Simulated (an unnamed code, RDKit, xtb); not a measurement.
# Isomers of C10H8, a sample narrowed down, part 2 of 2

Which of a sample of isomers of C10H8 is the most stable in the gas at 298.15 K, and what are its properties? The sample is small against all isomers, and the most stable one of this formula need not be in it.

xtb, the unnamed code and PySCF; isolated molecules. The steps go on from the part before.

### 6 After refinement

```csv
label,spin,r2SCAN-D4/def2-SVP (kcal/mol),"B3LYP-D3(BJ)/def2-SVP, relaxed (kcal/mol)",time
c679a,singlet,0.0,0.0,33 s
c332a,singlet,33.6,34.9,33 s
c679at,triplet,68.9,62.3,2.1 min
```

c679a: Some bond lengths: C1–C2 1.418 Å, C2–C3 1.379 Å, C3–C4 1.422 Å, C4–C5 1.422 Å, C5–C6 1.379 Å, C6–C7 1.418 Å, C7–C8 1.379 Å, C4–C9 1.435 Å, C8–C9 1.422 Å, C1–C10 1.379 Å, C9–C10 1.422 Å, C1–H11 1.093 Å, C2–H12 1.093 Å, C3–H13 1.093 Å, C5–H14 1.093 Å, C6–H15 1.093 Å. Some angles: C1–C2–C3 120.3°, C2–C1–C10 120.3°, C2–C3–C4 120.9°, C3–C4–C5 122.3°, C3–C4–C9 118.8°, C5–C4–C9 118.8°, C4–C5–C6 120.9°, C5–C6–C7 120.3°, C6–C7–C8 120.3°, C7–C8–C9 120.9°.

c332a: Some bond lengths: C1–C2 1.399 Å, C2–C3 1.399 Å, C3–C4 1.393 Å, C4–C5 1.408 Å, C5–C6 1.407 Å, C6–C7 1.407 Å, C4–C8 1.500 Å, C7–C8 1.408 Å, C8–C9 1.393 Å, C1–C10 1.399 Å, C9–C10 1.399 Å, C1–H11 1.095 Å, C2–H12 1.094 Å, C3–H13 1.096 Å, C5–H14 1.090 Å, C6–H15 1.091 Å. Some angles: C1–C2–C3 128.6°, C2–C1–C10 129.9°, C2–C3–C4 129.1°, C3–C4–C5 126.1°, C3–C4–C8 127.4°, C5–C4–C8 106.6°, C4–C5–C6 108.5°, C5–C6–C7 109.9°, C6–C7–C8 108.5°, C4–C8–C7 106.6°.

c679at: Some bond lengths: C1–C2 1.366 Å, C2–C3 1.442 Å, C3–C4 1.412 Å, C4–C5 1.412 Å, C5–C6 1.442 Å, C6–C7 1.366 Å, C7–C8 1.442 Å, C4–C9 1.451 Å, C8–C9 1.412 Å, C1–C10 1.442 Å, C9–C10 1.412 Å, C1–H11 1.092 Å, C2–H12 1.092 Å, C3–H13 1.093 Å, C5–H14 1.093 Å, C6–H15 1.092 Å. Some angles: C1–C2–C3 119.9°, C2–C1–C10 119.9°, C2–C3–C4 121.4°, C3–C4–C5 122.7°, C3–C4–C9 118.6°, C5–C4–C9 118.6°, C4–C5–C6 121.4°, C5–C6–C7 119.9°, C6–C7–C8 119.9°, C7–C8–C9 121.4°.

### 7 Harmonic analysis of the finalists

The lowest few in one piece go on as finalists. In this search the thermal terms come from GFN2-xTB at its own nearest minimum. The first, c679a:

start.xyz reads:

```xyz
18
c679a
C     -0.542526     1.270782    -2.977618
C      0.604295     1.957104    -2.503881
C      1.146230     1.640160    -1.276632
C      0.570207     0.624346    -0.464659
C      1.104225     0.272885     0.805884
C      0.522142    -0.716794     1.568774
C     -0.624649    -1.403152     1.095015
C     -1.166597    -1.086192    -0.132224
C     -0.590578    -0.070375    -0.944195
C     -1.124610     0.281105    -2.214728
H     -0.963416     1.530476    -3.951878
H      1.057220     2.739716    -3.117194
H      2.030334     2.167624    -0.908818
H      1.988429     0.803724     1.168565
H      0.943031    -0.976484     2.543037
H     -1.077535    -2.185808     1.708300
H     -2.050685    -1.613674    -0.500050
H     -2.008819    -0.249728    -2.577406
```

Started as:

```sh
xtb start.xyz --gfn 2 --ohess tight
```

The program printed:

```text
* xtb version 6.7.1
   ID    Z sym.   atoms
    1    6 C      1-10
    2    1 H      11-18

           -------------------------------------------------
          |                Calculation Setup                |
           -------------------------------------------------

          program call               : xtb start.xyz --gfn 2 --ohess tight
          coordinate file            : start.xyz
          omp threads                :                     2

           -------------------------------------------------
          |                 G F N 2 - x T B                 |
           -------------------------------------------------

      * Hamiltonian:
        H0-scaling (s, p, d)           1.850000    2.230000    2.230000
        zeta-weighting                 0.500000
      * Dispersion:
        s8                             2.700000
        a1                             0.520000
        a2                             5.000000
        s9                             5.000000
      * Repulsion:
        kExp                           1.500000    1.000000
        rExp                           1.000000
      * Coulomb:
        alpha                          2.000000
        third order                    shell-resolved
        anisotropic                    true
        a3                             3.000000
        a5                             4.000000
        cn-shift                       1.200000
        cn-exp                         4.000000
        max-rad                        5.000000

          ...................................................
          :                      SETUP                      :
          :.................................................:
          :  # basis functions                  48          :
          :  # atomic orbitals                  48          :
          :  # shells                           28          :
          :  # electrons                        48          :
          :  max. iterations                   250          :
          :  Hamiltonian                  GFN2-xTB          :
          :  restarted?                      false          :
          :  GBSA solvation                  false          :
          :  PC potential                    false          :
          :  electronic temp.          300.0000000     K    :
          :  accuracy                    1.0000000          :
          :  -> integral cutoff          0.2500000E+02      :
          :  -> integral neglect         0.1000000E-07      :
          :  -> SCF convergence          0.1000000E-05 Eh   :
          :  -> wf. convergence          0.1000000E-03 e    :
          :  Broyden damping             0.4000000          :
          :  net charge                          0          :
          :  unpaired electrons                  0          :
          ...................................................

[... 7 lines left out ...]
   *** convergence criteria satisfied after 9 iterations ***
[... 28 lines left out ...]
         :: total energy             -25.471857666983 Eh    ::
[... 32 lines left out ...]
          :   energy convergence         0.1000000E-05 Eh   :
          :   grad. convergence          0.8000000E-03 Eh/α :
[... 26 lines left out ...]
 * total energy  :   -25.4718577 Eh     change       -0.1062261E-11 Eh
[... 18 lines left out ...]
 * total energy  :   -25.4743054 Eh     change       -0.2447746E-02 Eh
[... 16 lines left out ...]
 * total energy  :   -25.4743845 Eh     change       -0.7908509E-04 Eh
[... 15 lines left out ...]
 * total energy  :   -25.4743860 Eh     change       -0.1501050E-05 Eh
[... 14 lines left out ...]
 * total energy  :   -25.4743861 Eh     change       -0.1131441E-06 Eh
[... 4 lines left out ...]
   *** GEOMETRY OPTIMIZATION CONVERGED AFTER 5 ITERATIONS ***
[... 2 lines left out ...]
 total energy gain   :        -0.0025284 Eh       -1.5866 kcal/mol
[... 15 lines left out ...]
 final structure:
[... 37 lines left out ...]
          |                Final Singlepoint                |
[... 18 lines left out ...]
          :  -> SCF convergence          0.1000000E-05 Eh   :
          :  -> wf. convergence          0.1000000E-03 e    :
[... 10 lines left out ...]
   *** convergence criteria satisfied after 3 iterations ***
[... 28 lines left out ...]
         :: total energy             -25.474386113237 Eh    ::
[... 23 lines left out ...]
writing file <hessian>, containing the non-mass-weighted Hessian matrix in atomic units (Eₕ/Bohr²).
[... 69 lines left out ...]
molecular dipole:
[... 87 lines left out ...]
d2h symmetry found (for desy threshold:  0.10E+00) used in thermo

          ...................................................
          :                      SETUP                      :
          :.................................................:
          :  # frequencies                          48      :
          :  # imaginary freq.                       0      :
          :  linear?                             false      :
          :  only rotor calc.                    false      :
          :  symmetry                              d2h      :
          :  rotational number                       4      :
          :  scaling factor                  1.0000000      :
          :  rotor cutoff                   50.0000000 cm⁻¹ :
          :  imag. cutoff                  -20.0000000 cm⁻¹ :
          :.................................................:

    mode    ω/cm⁻¹     T·S(HO)/kcal·mol⁻¹    T·S(FR)/kcal·mol⁻¹   T·S(vib)
   ------------------------------------------------------------------------
       1    157.35    -0.76965 ( 98.99%)    -0.71684 (  1.01%)    -0.76912
       2    165.97    -0.73960 ( 99.18%)    -0.70104 (  0.82%)    -0.73929
   ------------------------------------------------------------------------

   temp. (K)  partition function   enthalpy   heat capacity  entropy
                                   cal/mol     cal/K/mol   cal/K/mol   J/K/mol
 298.15  VIB   11.7                 2725.864     24.122     14.025
         ROT  0.115E+06              888.727      2.981     26.143
         INT  0.135E+07             3614.592     27.102     40.168
         TR   0.444E+26             1481.212      4.968     40.458
         TOT                        5095.8041    32.0705    80.6257   337.3380

       T/K    H(0)-H(T)+PV         H(T)/Eh          T*S/Eh         G(T)/Eh
   ------------------------------------------------------------------------
    298.15    0.812068E-02    0.150964E+00    0.383079E-01    0.112657E+00
   ------------------------------------------------------------------------

         :::::::::::::::::::::::::::::::::::::::::::::::::::::
         ::                  THERMODYNAMIC                  ::
         :::::::::::::::::::::::::::::::::::::::::::::::::::::
         :: total free energy         -25.361729604768 Eh   ::
         ::.................................................::
         :: total energy              -25.474386113238 Eh   ::
         :: zero point energy           0.142843709530 Eh   ::
         :: G(RRHO) w/o ZPVE           -0.030187201061 Eh   ::
         :: G(RRHO) contrib.            0.112656508469 Eh   ::
         :::::::::::::::::::::::::::::::::::::::::::::::::::::

optimized geometry written to: xtbopt.xyz

           -------------------------------------------------
          | TOTAL ENERGY              -25.474386113238 Eh   |
          | TOTAL ENTHALPY            -25.323421722997 Eh   |
          | TOTAL FREE ENERGY         -25.361729604768 Eh   |
          | GRADIENT NORM               0.000093917331 Eh/α |
          | HOMO-LUMO GAP               3.249753212548 eV   |
           -------------------------------------------------

------------------------------------------------------------------------
------------------------------------------------------------------------
 total:
```

### 8 Zero-point energy and free-energy terms

As xtb prints them, at 298.15 K, with its own treatment of low modes:

```csv
label,SMILES,spin,lowest mode (cm⁻¹),zero-point (kcal/mol),G − E (kcal/mol)
c679a,c1ccc2ccccc2c1,singlet,157,89.6,70.7
c332a,c1ccc2cccc-2cc1,singlet,140,88.7,69.1
c679at,c1ccc2ccccc2c1,triplet,142,86.5,67.2
```

### 9 Last filter: a higher level

Single points at PBE0-D4/def2-TZVP on the refined geometries decide the order.

c679a, PBE0-D4/def2-TZVP:

input.yaml reads:

```yaml
crystal:
  periodic: [false, false, false]
  atoms:
    - {symbol: C, position_ang: [-0.542526, 1.270782, -2.977618]}
    - {symbol: C, position_ang: [0.604295, 1.957104, -2.503881]}
    - {symbol: C, position_ang: [1.146230, 1.640160, -1.276632]}
    - {symbol: C, position_ang: [0.570207, 0.624346, -0.464659]}
    - {symbol: C, position_ang: [1.104225, 0.272885, 0.805884]}
    - {symbol: C, position_ang: [0.522142, -0.716794, 1.568774]}
    - {symbol: C, position_ang: [-0.624649, -1.403152, 1.095015]}
    - {symbol: C, position_ang: [-1.166597, -1.086192, -0.132224]}
    - {symbol: C, position_ang: [-0.590578, -0.070375, -0.944195]}
    - {symbol: C, position_ang: [-1.124610, 0.281105, -2.214728]}
    - {symbol: H, position_ang: [-0.963416, 1.530476, -3.951878]}
    - {symbol: H, position_ang: [1.057220, 2.739716, -3.117194]}
    - {symbol: H, position_ang: [2.030334, 2.167624, -0.908818]}
    - {symbol: H, position_ang: [1.988429, 0.803724, 1.168565]}
    - {symbol: H, position_ang: [0.943031, -0.976484, 2.543037]}
    - {symbol: H, position_ang: [-1.077535, -2.185808, 1.708300]}
    - {symbol: H, position_ang: [-2.050685, -1.613674, -0.500050]}
    - {symbol: H, position_ang: [-2.008819, -0.249728, -2.577406]}
basis:
  gaussian:
    orbitals: def2-TZVP
hamiltonian:
  xc: {name: PBE0}
  dispersion: d4
```

Started as:

```sh
dft run input.yaml --threads 2 --pin off --max-ram 5220MiB --events-out events.jsonl --progress --plain --runs-dir runs
```

The program printed:

```text
Warning: RAYON_NUM_THREADS=2 ignored (pool sized by the plan → 2); use --threads N
Functional definition: PBE0
  name "PBE0"
  parameter a = 0.25
  parameter kappa = 0.804
  parameter beta = 0.06672455060314922
  exchange = (1 - a)*pbe_x(kappa = kappa, mu = beta*pi^2/3) + a*exact_x
  correlation = pbe_c(beta = beta)
2152 factors; their error is unknown
mean field evaluation 1: about -10479.3541 eV, gradient 7.0e1 eV
mean field evaluation 2: about -10476.8813 eV, gradient 7.6e1 eV
mean field evaluation 4: about -10491.4993 eV, gradient 6.5e0 eV
mean field evaluation 8: about -10491.5823 eV, gradient 8.2e-1 eV
mean field evaluation 16: about -10491.5834 eV, gradient 2.9e-5 eV
mean field -10491.58338433 eV, -385.5585779234 hartree, gradient 2.9e-5 eV, S^2 0.000000; 0 other end points of the search recorded, 0 dependent functions left out
reference -10491.58342193 eV, -385.5585793053 hartree; 34, 34 occupied and 324, 324 virtual orbitals, 2152 factors
Total energy: -10492.08471558 eV, -385.5770015070 hartree
```

It took 15 s on 2 threads of Arm Neoverse V2, shared host; peak memory 1.1 GiB.

### 10 c332a at PBE0-D4/def2-TZVP

input.yaml reads:

```yaml
crystal:
  periodic: [false, false, false]
  atoms:
    - {symbol: C, position_ang: [-0.459451, 1.088421, -2.975813]}
    - {symbol: C, position_ang: [0.435738, 1.867318, -2.234019]}
    - {symbol: C, position_ang: [0.892324, 1.667020, -0.926524]}
    - {symbol: C, position_ang: [0.575169, 0.646740, -0.032139]}
    - {symbol: C, position_ang: [1.075339, 0.506475, 1.277030]}
    - {symbol: C, position_ang: [0.513091, -0.650105, 1.848309]}
    - {symbol: C, position_ang: [-0.350473, -1.268070, 0.924977]}
    - {symbol: C, position_ang: [-0.353506, -0.508933, -0.261394]}
    - {symbol: C, position_ang: [-1.083385, -0.791409, -1.414213]}
    - {symbol: C, position_ang: [-1.133727, -0.085476, -2.621371]}
    - {symbol: H, position_ang: [-0.663532, 1.453194, -3.987937]}
    - {symbol: H, position_ang: [0.830875, 2.750204, -2.744579]}
    - {symbol: H, position_ang: [1.598433, 2.414828, -0.548661]}
    - {symbol: H, position_ang: [1.779398, 1.187599, 1.754265]}
    - {symbol: H, position_ang: [0.716487, -1.013640, 2.856904]}
    - {symbol: H, position_ang: [-0.925752, -2.179344, 1.086289]}
    - {symbol: H, position_ang: [-1.703150, -1.693584, -1.363702]}
    - {symbol: H, position_ang: [-1.786983, -0.507026, -3.390688]}
basis:
  gaussian:
    orbitals: def2-TZVP
hamiltonian:
  xc: {name: PBE0}
  dispersion: d4
```

Started as:

```sh
dft run input.yaml --threads 2 --pin off --max-ram 5220MiB --events-out events.jsonl --progress --plain --runs-dir runs
```

The program printed:

```text
Warning: RAYON_NUM_THREADS=2 ignored (pool sized by the plan → 2); use --threads N
Functional definition: PBE0
  name "PBE0"
  parameter a = 0.25
  parameter kappa = 0.804
  parameter beta = 0.06672455060314922
  exchange = (1 - a)*pbe_x(kappa = kappa, mu = beta*pi^2/3) + a*exact_x
  correlation = pbe_c(beta = beta)
2152 factors; their error is unknown
mean field evaluation 1: about -10477.6987 eV, gradient 7.0e1 eV
mean field evaluation 2: about -10473.3339 eV, gradient 8.1e1 eV
mean field evaluation 4: about -10489.7981 eV, gradient 9.7e0 eV
mean field evaluation 8: about -10490.0806 eV, gradient 3.5e-1 eV
mean field evaluation 16: about -10490.0698 eV, gradient 5.3e-4 eV
mean field -10490.06983530 eV, -385.5029560224 hartree, gradient 7.3e-5 eV, S^2 0.000000; 0 other end points of the search recorded, 0 dependent functions left out
reference -10490.06987252 eV, -385.5029573904 hartree; 34, 34 occupied and 324, 324 virtual orbitals, 2152 factors
Total energy: -10490.56539123 eV, -385.5211673670 hartree
```

It took 16 s on 2 threads of Arm Neoverse V2, shared host; peak memory 1.1 GiB.

### 11 Putting it together

Energies in kcal/mol from c679a; G adds the thermal terms to the PBE0-D4/def2-TZVP energy. The columns left of the relaxed level are at the tight-binding geometries.

```csv
label,SMILES,spin,r2SCAN-D4/def2-SVP,B3LYP-D3(BJ)/def2-SVP,PBE0-D4/def2-TZVP,G,share at equilibrium
c679a,c1ccc2ccccc2c1,singlet,0.0,0.0,0.0,0.0,100.0 %
c332a,c1ccc2cccc-2cc1,singlet,33.6,34.9,35.0,33.4,< 0.1 %
c679at,c1ccc2ccccc2c1,triplet,68.9,62.3,62.4,58.9,< 0.1 %
```

Lowest found: c679a, `c1ccc2ccccc2c1`, a singlet. Some bond lengths: C1–C2 1.418 Å, C2–C3 1.379 Å, C3–C4 1.422 Å, C4–C5 1.422 Å, C5–C6 1.379 Å, C6–C7 1.418 Å, C7–C8 1.379 Å, C4–C9 1.435 Å, C8–C9 1.422 Å, C1–C10 1.379 Å, C9–C10 1.422 Å, C1–H11 1.093 Å, C2–H12 1.093 Å, C3–H13 1.093 Å, C5–H14 1.093 Å, C6–H15 1.093 Å. Some angles: C1–C2–C3 120.3°, C2–C1–C10 120.3°, C2–C3–C4 120.9°, C3–C4–C5 122.3°, C3–C4–C9 118.8°, C5–C4–C9 118.8°, C4–C5–C6 120.9°, C5–C6–C7 120.3°, C6–C7–C8 120.3°, C7–C8–C9 120.9°.

```xyz
18

C    -0.5425    1.2708   -2.9776
C     0.6043    1.9571   -2.5039
C     1.1462    1.6402   -1.2766
C     0.5702    0.6243   -0.4647
C     1.1042    0.2729    0.8059
C     0.5221   -0.7168    1.5688
C    -0.6246   -1.4032    1.0950
C    -1.1666   -1.0862   -0.1322
C    -0.5906   -0.0704   -0.9442
C    -1.1246    0.2811   -2.2147
H    -0.9634    1.5305   -3.9519
H     1.0572    2.7397   -3.1172
H     2.0303    2.1676   -0.9088
H     1.9884    0.8037    1.1686
H     0.9430   -0.9765    2.5430
H    -1.0775   -2.1858    1.7083
H    -2.0507   -1.6137   -0.5000
H    -2.0088   -0.2497   -2.5774
```

### 12 What came out

This closing draws on all 2 parts.

| quantity | value |
| --- | --- |
| lowest structure found | c1ccc2ccccc2c1, singlet |
| next finalist | c1ccc2cccc-2cc1, singlet, 33.4 kcal/mol higher in G |
| share at equilibrium, among the finalists | 100.0 % |
| funnel | 2 starts, 2 minima at GFN2-xTB, 4 screening runs, 3 relaxed, 3 ranked |

**Reading.** `c1ccc2ccccc2c1` comes out lowest. The margin of 33.4 kcal/mol over the next finalist is beyond the usual error of the last level; it says nothing of structures that weren't ranked. r2SCAN-D4/def2-SVP and B3LYP-D3(BJ)/def2-SVP already put its bonding pattern lowest among the structures in one piece. Measured heats of formation are 150.6 kJ/mol (298.15 K; CRC Handbook of Chemistry and Physics) for c679a and 289.1 kJ/mol (298.15 K; CRC Handbook of Chemistry and Physics) for c332a: a difference of +138.5 kJ/mol, against +143.5 calculated. Lowest found is not proven lowest: the search is finite, and each finalist counts with one conformer. Only 2 drawn patterns were tried, so whole families of isomers are missing, and the result ranks this sample alone. The lowest isomer need not be the one that is made and kept in a bottle, which depends on barriers.
